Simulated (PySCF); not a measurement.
**CsSi (quartet): changing the method**

Aim: see what other levels and later steps give for CsSi (quartet).

Method: method and basis as typed in the scripts; program: PySCF 2.14.0.

7 further runs of the same task are left out: 3 for a known fault of the program, 4 that didn't finish.

## 1. The starting structure

CsSi (quartet): 2 atoms, charge 0, spin multiplicity 4.

Bond lengths: Cs1–Si2 3.320 Å.

## 2. The base run

input.py

```python
from pyscf import gto, dft

mol = gto.M(
    atom='Cs 0 0 0; Si 0 0 3.32',
    basis='lanl2dz',
    ecp={'Cs': 'lanl2dz', 'Si': 'lanl2dz'},
    charge=0,
    spin=3,
    verbose=4,
)
mf = dft.UKS(mol, xc='wb97x')
mf.kernel()
mf.dip_moment()
print('orbital energies (hartree):', [e[max(0, n-3):n+3].round(4) for e, n in zip(mf.mo_energy, mol.nelec)])
```

The run is started by

```sh
$ OMP_NUM_THREADS=1 python input.py
```

What it wrote:

```text
PySCF version 2.14.0

[INPUT] verbose = 4
[INPUT] num. atoms = 2
[INPUT] num. electrons = 13
[INPUT] charge = 0
[INPUT] spin (= nelec alpha-beta = 2S) = 3
[INPUT] symmetry False subgroup None
[INPUT] Mole.unit = angstrom
[INPUT] Symbol           X                Y                Z      unit          X                Y                Z       unit  Magmom
[INPUT]  1 Cs     0.000000000000   0.000000000000   0.000000000000 AA    0.000000000000   0.000000000000   0.000000000000 Bohr   0.0
[INPUT]  2 Si     0.000000000000   0.000000000000   3.320000000000 AA    0.000000000000   0.000000000000   6.273890733556 Bohr   0.0

nuclear repulsion = 5.73806614250602
number of shells = 9
number of NR pGTOs = 35
number of NR cGTOs = 20
basis = lanl2dz
ecp = {'Cs': 'lanl2dz', 'Si': 'lanl2dz'}

******** <class 'pyscf.dft.uks.UKS'> ********
method = UKS
initial guess = minao
damping factor = 0
level_shift factor = 0
DIIS = <class 'pyscf.scf.diis.CDIIS'>
diis_start_cycle = 1
diis_space = 8
diis_damp = 0
SCF conv_tol = 1e-09
SCF conv_tol_grad = None
SCF max_cycles = 50
direct_scf = True
direct_scf_tol = 1e-13
number electrons alpha = 8  beta = 5
XC library pyscf.dft.libxc version 7.0.0
    S. Lehtola, C. Steigemann, M. J.T. Oliveira, and M. A.L. Marques.,  SoftwareX 7, 1–5 (2018)
XC functionals = wb97x
    J.-D. Chai and M. Head-Gordon.,  J. Chem. Phys. 128, 084106 (2008)
radial grids:
    Treutler-Ahlrichs [JCP 102, 346 (1995); DOI:10.1063/1.469408] (M4) radial grids

becke partition: Becke, JCP 88, 2547 (1988); DOI:10.1063/1.454033
pruning grids: <function nwchem_prune>
grids dens level: 3
symmetrized grids: False
atomic radii adjust function: <function treutler_atomic_radii_adjust>
small_rho_cutoff = 0
Set gradient conv threshold to 3.16228e-05
tot grids = 42888
init E= -22.7041329870398
[... the frontier-level lines of each cycle are left out ...]

cycle= 1 E= -23.3013040531416  delta_E= -0.597  |g|= 0.301  |ddm|= 2.07
cycle= 2 E= -23.6171089832131  delta_E= -0.316  |g|= 0.21  |ddm|=  1.4
cycle= 3 E= -23.6586374618102  delta_E= -0.0415  |g|= 0.0698  |ddm|=  0.3
cycle= 4 E= -23.6659189513696  delta_E= -0.00728  |g|= 0.01  |ddm|= 0.192
cycle= 5 E= -23.6664218958807  delta_E= -0.000503  |g|= 0.00375  |ddm|= 0.056
cycle= 6 E= -23.6665007354444  delta_E= -7.88e-05  |g|= 0.000733  |ddm|= 0.0248
cycle= 7 E= -23.6665035647743  delta_E= -2.83e-06  |g|= 0.000251  |ddm|= 0.00477
cycle= 8 E= -23.6665040696663  delta_E= -5.05e-07  |g|= 8.22e-05  |ddm|= 0.00216
cycle= 9 E= -23.6665041355127  delta_E= -6.58e-08  |g|= 1.27e-05  |ddm|= 0.00101
cycle= 10 E= -23.6665041362473  delta_E= -7.35e-10  |g|= 3.36e-06  |ddm|= 8.91e-05
Extra cycle  E= -23.6665041362863  delta_E= -3.9e-11  |g|= 1.33e-06  |ddm|= 1.62e-05
converged SCF energy = -23.6665041362863  <S^2> = 3.7516503  2S+1 = 4.0008251
Dipole moment(X, Y, Z, Debye): -0.00000,  0.00000, -13.14606
orbital energies (hartree): [array([-0.1878, -0.1866, -0.1866, -0.0115,  0.0188,  0.0188]), array([-0.6608, -0.6585, -0.3474,  0.0161,  0.0454,  0.0454])]
```

It took 2.3 s on 1 thread of Arm Neoverse N1, shared host.

It gives: E(SCF) = -23.666504 Eh, 10 cycles, ⟨S²⟩ = 3.752, μ = 13.15 D.

The bond length is a typed value, not an optimised one. The quartet is typed in the script; nothing here shows that it is the ground state.

## 3. TDA

Run 1 changes step after the SCF: none → tda; number of roots: none → 6.

Changes to input.py since step 2:

```diff
@@ -1,2 +1,2 @@
-from pyscf import gto, dft
+from pyscf import gto, dft, tdscf
 
@@ -12,2 +12,6 @@
 mf.kernel()
+td = tdscf.TDA(mf)
+td.nstates = 6
+td.kernel()
+td.analyze(verbose=3)
 mf.dip_moment()
```

The run is started by

```sh
$ OMP_NUM_THREADS=1 python input.py
```

What it wrote:

```text
[... 50 set-up lines left out, the same as in an earlier log ...]
init E= -22.7041329870398
[... the frontier-level lines of each cycle are left out ...]

cycle= 1 E= -23.3013040531416  delta_E= -0.597  |g|= 0.301  |ddm|= 2.07
cycle= 2 E= -23.6171089832131  delta_E= -0.316  |g|= 0.21  |ddm|=  1.4
cycle= 3 E= -23.6586374618102  delta_E= -0.0415  |g|= 0.0698  |ddm|=  0.3
cycle= 4 E= -23.6659189513696  delta_E= -0.00728  |g|= 0.01  |ddm|= 0.192
cycle= 5 E= -23.6664218958807  delta_E= -0.000503  |g|= 0.00375  |ddm|= 0.056
cycle= 6 E= -23.6665007354444  delta_E= -7.88e-05  |g|= 0.000733  |ddm|= 0.0248
cycle= 7 E= -23.6665035647743  delta_E= -2.83e-06  |g|= 0.000251  |ddm|= 0.00477
cycle= 8 E= -23.6665040696663  delta_E= -5.05e-07  |g|= 8.22e-05  |ddm|= 0.00216
cycle= 9 E= -23.6665041355127  delta_E= -6.58e-08  |g|= 1.27e-05  |ddm|= 0.00101
cycle= 10 E= -23.6665041362473  delta_E= -7.35e-10  |g|= 3.36e-06  |ddm|= 8.91e-05
Extra cycle  E= -23.6665041362863  delta_E= -3.9e-11  |g|= 1.33e-06  |ddm|= 1.62e-05
converged SCF energy = -23.6665041362863  <S^2> = 3.7516503  2S+1 = 4.0008251

******** <class 'pyscf.tdscf.uks.TDA'> for <class 'pyscf.dft.uks.UKS'> ********
nstates = 6
deg_eia_thresh = 1.000e-03
wfnsym = None
conv_tol = 1e-05
eigh lindep = 1e-12
eigh level_shift = 0
eigh max_cycle = 100

Excitation energies (eV)
[1.80418235 1.80418235 2.0427093  2.97626089 2.97629798 3.00818254]

** Excitation energies and oscillator strengths **
Excited State   1:      1.80418 eV    687.20 nm  f=0.0210
Excited State   2:      1.80418 eV    687.20 nm  f=0.0210
Excited State   3:      2.04271 eV    606.96 nm  f=0.1404
Excited State   4:      2.97626 eV    416.58 nm  f=0.0000
Excited State   5:      2.97630 eV    416.57 nm  f=0.0000
Excited State   6:      3.00818 eV    412.16 nm  f=0.0437
Dipole moment(X, Y, Z, Debye): -0.00000,  0.00000, -13.14606
orbital energies (hartree): [array([-0.1878, -0.1866, -0.1866, -0.0115,  0.0188,  0.0188]), array([-0.6608, -0.6585, -0.3474,  0.0161,  0.0454,  0.0454])]
```

Run time: 9.3 s. Hardware: 1 thread of Arm Neoverse N1, shared host.

This run: E(SCF) = -23.666504 Eh (no change), 10 cycles, ⟨S²⟩ = 3.752, μ = 13.15 D, excitations 1.80, 1.80, 2.04, 2.98, 2.98 eV.

Spectrum from the printed roots.

```
excitation energy (eV)  relative intensity
                  1.80                  30
                  2.04                 100
                  3.01                  31
```

## 4. Stability test

Run 2 changes step after the SCF: none → stability.

Changes to input.py since step 2:

```diff
@@ -12,2 +12,3 @@
 mf.kernel()
+mf.stability(internal=True, external=True)
 mf.dip_moment()
```

The run is started by

```sh
$ OMP_NUM_THREADS=1 python input.py
```

What it wrote:

```text
[... 50 set-up lines left out, the same as in an earlier log ...]
init E= -22.7041329870398
[... the frontier-level lines of each cycle are left out ...]

cycle= 1 E= -23.3013040531416  delta_E= -0.597  |g|= 0.301  |ddm|= 2.07
cycle= 2 E= -23.6171089832131  delta_E= -0.316  |g|= 0.21  |ddm|=  1.4
cycle= 3 E= -23.6586374618102  delta_E= -0.0415  |g|= 0.0698  |ddm|=  0.3
cycle= 4 E= -23.6659189513696  delta_E= -0.00728  |g|= 0.01  |ddm|= 0.192
cycle= 5 E= -23.6664218958807  delta_E= -0.000503  |g|= 0.00375  |ddm|= 0.056
cycle= 6 E= -23.6665007354444  delta_E= -7.88e-05  |g|= 0.000733  |ddm|= 0.0248
cycle= 7 E= -23.6665035647743  delta_E= -2.83e-06  |g|= 0.000251  |ddm|= 0.00477
cycle= 8 E= -23.6665040696663  delta_E= -5.05e-07  |g|= 8.22e-05  |ddm|= 0.00216
cycle= 9 E= -23.6665041355127  delta_E= -6.58e-08  |g|= 1.27e-05  |ddm|= 0.00101
cycle= 10 E= -23.6665041362473  delta_E= -7.35e-10  |g|= 3.36e-06  |ddm|= 8.91e-05
Extra cycle  E= -23.6665041362863  delta_E= -3.9e-11  |g|= 1.33e-06  |ddm|= 1.62e-05
converged SCF energy = -23.6665041362863  <S^2> = 3.7516503  2S+1 = 4.0008251
uhf_internal: lowest eigs of H = [0.13243437 0.13243719 0.14588055]
<class 'pyscf.dft.uks.UKS'> wavefunction is stable in the internal stability analysis
uhf_real2complex: lowest eigs of H = [0.06513362 0.06514209 0.07308305]
<class 'pyscf.dft.uks.UKS'> wavefunction is stable in the real -> complex stability analysis
uhf_external: lowest eigs of H = [-0.34581348 -0.17080708 -0.16335849]
<class 'pyscf.dft.uks.UKS'> wavefunction has an UHF/UKS -> GHF/GKS instability
Dipole moment(X, Y, Z, Debye): -0.00000,  0.00000, -13.14606
orbital energies (hartree): [array([-0.1878, -0.1866, -0.1866, -0.0115,  0.0188,  0.0188]), array([-0.6608, -0.6585, -0.3474,  0.0161,  0.0454,  0.0454])]
```

Wall time 7.2 s (1 thread of Arm Neoverse N1, shared host).

This run: E(SCF) = -23.666504 Eh (no change), 10 cycles, ⟨S²⟩ = 3.752, μ = 13.15 D, internal stable; real -> complex stable; UHF/UKS -> GHF/GKS unstable.

## 5. Pw91

Run 3 changes functional: wb97x → pw91.

Changes to input.py since step 2:

```diff
@@ -10,3 +10,3 @@
 )
-mf = dft.UKS(mol, xc='wb97x')
+mf = dft.UKS(mol, xc='pw91')
 mf.kernel()
```

The run is started by

```sh
$ OMP_NUM_THREADS=1 python input.py
```

What it wrote:

```text
[... 37 set-up lines left out, the same as in an earlier log ...]
XC functionals = pw91
    J. P. Perdew. In P. Ziesche and H. Eschrig, editors, Proceedings of the 75. WE-Heraeus-Seminar and 21st Annual International Symposium on Electronic Structure of Solids, 11. Berlin, 1991. Akademie Verlag.
    J. P. Perdew, J. A. Chevary, S. H. Vosko, K. A. Jackson, M. R. Pederson, D. J. Singh, and C. Fiolhais.,  Phys. Rev. B 46, 6671 (1992)
    J. P. Perdew, J. A. Chevary, S. H. Vosko, K. A. Jackson, M. R. Pederson, D. J. Singh, and C. Fiolhais.,  Phys. Rev. B 48, 4978 (1993)
    J. P. Perdew. In P. Ziesche and H. Eschrig, editors, Proceedings of the 75. WE-Heraeus-Seminar and 21st Annual International Symposium on Electronic Structure of Solids, 11. Berlin, 1991. Akademie Verlag.
    J. P. Perdew, J. A. Chevary, S. H. Vosko, K. A. Jackson, M. R. Pederson, D. J. Singh, and C. Fiolhais.,  Phys. Rev. B 46, 6671 (1992)
    J. P. Perdew, J. A. Chevary, S. H. Vosko, K. A. Jackson, M. R. Pederson, D. J. Singh, and C. Fiolhais.,  Phys. Rev. B 48, 4978 (1993)
[... 11 set-up lines left out, the same as in an earlier log ...]
init E= -22.8439037022274
[... the frontier-level lines of each cycle are left out ...]

cycle= 1 E= -23.5730474544108  delta_E= -0.729  |g|= 0.234  |ddm|= 1.94
cycle= 2 E= -23.6320453291429  delta_E= -0.059  |g|=  0.2  |ddm|= 1.15
cycle= 3 E= -23.6972028903554  delta_E= -0.0652  |g|= 0.0368  |ddm|= 0.476
cycle= 4 E= -23.6999388787972  delta_E= -0.00274  |g|= 0.0204  |ddm|= 0.262
cycle= 5 E= -23.7012511300132  delta_E= -0.00131  |g|= 0.00162  |ddm|= 0.0873
cycle= 6 E= -23.7012630882808  delta_E= -1.2e-05  |g|= 0.000332  |ddm|= 0.0113
cycle= 7 E= -23.7012631921348  delta_E= -1.04e-07  |g|= 0.000238  |ddm|= 0.00238
cycle= 8 E= -23.7012633648567  delta_E= -1.73e-07  |g|= 7.94e-06  |ddm|= 0.00108
cycle= 9 E= -23.7012633650027  delta_E= -1.46e-10  |g|= 6.64e-07  |ddm|= 3.96e-05
Extra cycle  E= -23.7012633650031  delta_E= -3.77e-13  |g|= 4.88e-07  |ddm|= 3.63e-06
converged SCF energy = -23.7012633650031  <S^2> = 3.7504702  2S+1 = 4.0002351
Dipole moment(X, Y, Z, Debye):  0.00000,  0.00000, -10.07267
orbital energies (hartree): [array([-0.1113, -0.1017, -0.1017, -0.0711, -0.0233, -0.0233]), array([-0.5149, -0.5138, -0.2535, -0.0707, -0.0347, -0.0347])]
```

Wall time 2.1 s (1 thread of Arm Neoverse N1, shared host).

Outcome: E(SCF) = -23.701263 Eh, 9 cycles, ⟨S²⟩ = 3.750, μ = 10.07 D.

## 6. Mn15

Run 4 changes functional: wb97x → mn15.

Changes to input.py since step 2:

```diff
@@ -10,3 +10,3 @@
 )
-mf = dft.UKS(mol, xc='wb97x')
+mf = dft.UKS(mol, xc='mn15')
 mf.kernel()
```

The run is started by

```sh
$ OMP_NUM_THREADS=1 python input.py
```

What it wrote:

```text
[... 37 set-up lines left out, the same as in an earlier log ...]
XC functionals = mn15
    H. S. Yu, X. He, S. L. Li, and D. G. Truhlar.,  Chem. Sci. 7, 5032-5051 (2016)
    H. S. Yu, X. He, S. L. Li, and D. G. Truhlar.,  Chem. Sci. 7, 5032-5051 (2016)
[... 11 set-up lines left out, the same as in an earlier log ...]
init E= -22.6802484002902
[... the frontier-level lines of each cycle are left out ...]

cycle= 1 E= -23.3192675258878  delta_E= -0.639  |g|= 0.257  |ddm|= 1.91

cycle= 2 E= -19.5945158592739  delta_E= 3.72  |g|= 1.19  |ddm|= 2.78

cycle= 3 E= -23.4287427190073  delta_E= -3.83  |g|= 0.249  |ddm|= 2.52

cycle= 4 E= -23.5374565501334  delta_E= -0.109  |g|= 0.0705  |ddm|= 0.504
cycle= 5 E= -23.5433853135679  delta_E= -0.00593  |g|= 0.0286  |ddm|= 0.137

cycle= 6 E= -23.536017833264  delta_E= 0.00737  |g|= 0.0832  |ddm|= 0.17
cycle= 7 E= -23.5452609943276  delta_E= -0.00924  |g|= 0.0116  |ddm|= 0.106
cycle= 8 E= -23.5453781933263  delta_E= -0.000117  |g|= 0.00833  |ddm|= 0.0353
cycle= 9 E= -23.5454039290305  delta_E= -2.57e-05  |g|= 0.00783  |ddm|= 0.0244
cycle= 10 E= -23.5454800728886  delta_E= -7.61e-05  |g|= 0.000618  |ddm|= 0.0132
cycle= 11 E= -23.5454807720712  delta_E= -6.99e-07  |g|= 0.000226  |ddm|= 0.0026
cycle= 12 E= -23.5454808401606  delta_E= -6.81e-08  |g|= 3.28e-05  |ddm|= 0.000396
cycle= 13 E= -23.545480841931  delta_E= -1.77e-09  |g|= 6.79e-06  |ddm|= 0.000115
cycle= 14 E= -23.5454808419989  delta_E= -6.78e-11  |g|= 1.18e-06  |ddm|= 1.65e-05
Extra cycle  E= -23.5454808419949  delta_E= 3.94e-12  |g|= 2.24e-06  |ddm|= 4.85e-06
converged SCF energy = -23.5454808419949  <S^2> = 3.7611757  2S+1 = 4.0055839
Dipole moment(X, Y, Z, Debye): -0.00000,  0.00000, -9.90456
orbital energies (hartree): [array([-0.1401, -0.1328, -0.1328, -0.0448,  0.0084,  0.0084]), array([-0.5791, -0.5769, -0.2784, -0.1177, -0.1177, -0.0867])]
```

It took 3.8 s on 1 thread of Arm Neoverse N1, shared host.

Result: E(SCF) = -23.545481 Eh, 14 cycles, ⟨S²⟩ = 3.761, μ = 9.90 D.

## 7. All runs together

```
           run  E(SCF) (hartree)  from base (eV)  cycles  gap, α spin (eV)  SCF dipole (D)                 after the SCF
          base        -23.666504               0      10              4.76           13.15                           n/a
           TDA        -23.666504          0.0000      10              4.76           13.15     lowest root found 1.80 eV
stability test        -23.666504          0.0000      10              4.76           13.15  unstable: UHF/UKS -> GHF/GKS
          pw91        -23.701263  not comparable       9              0.83           10.07                           n/a
          mn15        -23.545481  not comparable      14              2.39            9.90                           n/a
```

Wall time on 1 thread of Arm Neoverse N1, shared host, start-up included: base 2.3 s; TDA 9.3 s; stability test 7.2 s; pw91 2.1 s; mn15 3.8 s.

What this shows: The α-spin gap between the frontier levels is 0.8 eV with pw91 (0 % exact exchange) and 2.4 eV with mn15 (44 %): exact exchange opens it. A lower total energy from another functional means nothing by itself. The dearest run is “TDA”, at 9.3 s against 2.3 s.
